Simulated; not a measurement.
Yb3InC:

```
CELL_PARAMETERS angstrom
5.06325 0.00000 0.00000
0.00000 5.06325 0.00000
0.00000 0.00000 5.06325
ATOMIC_POSITIONS crystal
Yb 0.00000 0.50000 0.50000
Yb 0.50000 0.50000 0.00000
Yb 0.50000 0.00000 0.50000
In 0.00000 0.00000 0.00000
C 0.50000 0.50000 0.50000
```

The cell comes from a database or a generator and needn't be the stable form of this composition.

```yaml
Program: an electronic-structure code
Task: single point
Functional: PBE
Potentials_or_basis: built-in PAW
Cutoff: "420 eV (not typed: the program's choice for these potentials)"
k_mesh: 5 × 5 × 5
Occupations: fermi-dirac, width 0.05 eV
Spin: collinear spin, ferromagnetic start
Starting_moments: "[1.0, 1.0, 1.0, 0.0, 0.0] μB"
```

On this cell: pressure -3.7 GPa; largest force zero by symmetry; net moment 0.00 μB per cell; band gap on the k mesh none (metal or under the smearing width).

The same run follows on a disturbed copy (atoms moved at random, drawn with an rms of 0.05 Å):

```xyz
5
Lattice="5.0632 0.0000 0.0000 0.0000 5.0632 0.0000 0.0000 0.0000 5.0632" Properties=species:S:1:pos:R:3 pbc="T T T"
Yb   -0.0181    2.5324    2.4672
Yb    2.5688    2.5373    0.0149
Yb    2.5047   -0.0270    2.5377
In   -0.0341    0.0552    0.0055
C     2.5355    2.5149    2.5526
```

Question: What changes?

Answer: The energy (extrapolated to zero smearing) moves by +3.9 meV/atom; pressure -3.7 GPa; largest force 0.246 eV/Å; net moment 0.00 μB per cell; band gap on the k mesh none (metal or under the smearing width).

Forces in eV/Å, atoms in the order of the input:
```
Yb   0.097 -0.035  0.223
Yb  -0.141 -0.047 -0.159
Yb   0.009  0.163  0.059
In   0.056 -0.110 -0.033
C   -0.022  0.029 -0.091
```

Caveats: spin-orbit coupling is left out, which moves the levels of the heavy elements; without U or exact exchange the f levels are misplaced, which can close gaps and shift moments and volumes; the starting moments weren't kept.

Of two timed runs behind this (PBE single point; inputs of 5 atoms), the shorter took 12 s of wall time and the longer 2.2 min, on 2 threads of Arm Neoverse V2. Launch command: `dft run input.yaml --threads 2 --pin off --max-ram 5120MiB --backend cpu --events-out ev --progress --plain --runs-dir out`. The hosts were shared, and the program was a development build.
